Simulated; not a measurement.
A calculation with the program of IrRu (native input, structure typed inline):

File input.yaml:

```yaml
crystal:
  lattice:
    - [1.3481429083, 0.778350671, 4.4257826307]
    - [-1.3481429083, 0.778350671, 4.4257826307]
    - [0.0, -1.556701342, 4.4257826307]
  atoms:
    - { symbol: Ir, position: [0.0, 0.0, 0.0] }
    - { symbol: Ru, position: [0.5, 0.5, 0.5] }
hamiltonian:
  xc: lda
  pseudopotentials: { kind: paw, xc_functional: lda, accuracy: standard }
kpoints:
  mp_grid: { grid: [11, 11, 11] }
scf:
  occupations: { method: cold, width: 0.05 }
  n_extra_bands: 6
output:
  forces: true
  stress: true
  eigenvalues: true
  dos: { projected: false, de: 0.05, nscf_kmesh: { grid: [17, 17, 17] } }
  write_density: true
  write_potential: true
  elf: true
  volumetric_format: npy
```

Potentials or basis: JTH PAW LDA.

Launch:

```bash
$ dft run input.yaml --threads 2 --pin off --max-ram 5120MiB --backend cpu --events-out ev --progress --plain --runs-dir out
```

The cell comes from a database or a generator and needn't be the stable form of this composition.

Write the same calculation in another form: ASE script, structure from a POSCAR.

As run:

run.py

```python
import json

import ase.io
import numpy as np

import dft as az

atoms = ase.io.read("POSCAR", format="vasp")

calculation = (
    az.Crystal.from_ase(atoms)
    .calculation()
    .kpoints(11, 11, 11)
    .functional("lda")
    .pseudopotentials(kind="paw", accuracy="standard", xc_functional="lda")
    .scf(extra_bands=6)
    .occupations(method="cold", width=0.05)
    .density_of_states(energy_step=0.05, projected=False, nscf_kmesh=(17, 17, 17))
    .forces()
    .stress()
    .band_table(publish=True)
)
outcome = calculation.run(threads=2, events_out="events.jsonl")

report = outcome.report
for line in open("events.jsonl"):
    event = json.loads(line)
    if event["event"] == "scf_iter":
        d = event["data"]
        print(f"SCF {d['iter']:3d}  HF = {d['harris_foulkes_ev']:.6f} eV  dr2 = {d['dr2_ev']:.2e} eV")
    elif event["event"] in ("relax_step", "md_step"):
        d = event["data"]
        print(f"{event['event']} {d['step']:3d}  E = {d['lagrangian_ev']:.6f} eV")
np.set_printoptions(precision=5, suppress=True, linewidth=110)
print("converged:", report["converged"], "after", report["n_iterations"], "iterations")
print(f"free energy {report['free_energy_ev']:.6f} eV, Fermi level {report['fermi_energy_ev']:.4f} eV")
for key in ("band_edges_ev", "magnetization_mub", "site_moments_mub", "site_moments_nc_mub", "forces_ev_ang",
                "stress_gpa"):
    if report.get(key) is not None:
        print(key, np.array(report[key]), sep="\n")
```

File POSCAR:

```
IrRu
1.0
    1.3481429083      0.7783506710      4.4257826307
   -1.3481429083      0.7783506710      4.4257826307
    0.0000000000     -1.5567013420      4.4257826307
Ir Ru
1 1
Direct
    0.0000000000      0.0000000000      0.0000000000
    0.5000000000      0.5000000000      0.5000000000
```

Potentials or basis: JTH PAW LDA.

Command:

```sh
$ python run.py
```

Both were run:

|  | native input, structure typed inline | ASE script, structure from a POSCAR |
| --- | --- | --- |
| Pressure | -12.4 GPa | -12.4 GPa |
| Band gap on the k mesh | none (metal or under the smearing width) | none (metal or under the smearing width) |
| Density of states at the Fermi level | 1.79 states/eV per cell | 1.79 states/eV per cell |

Keys that steer only the numerical path or the files written may differ.

Timing: of two timed runs behind this (inputs of 2 atoms), the shorter needed 65 s of wall time and the longer 69 s, on 2 threads of Arm Neoverse N1. The hosts were shared with other jobs. The program was a development build.
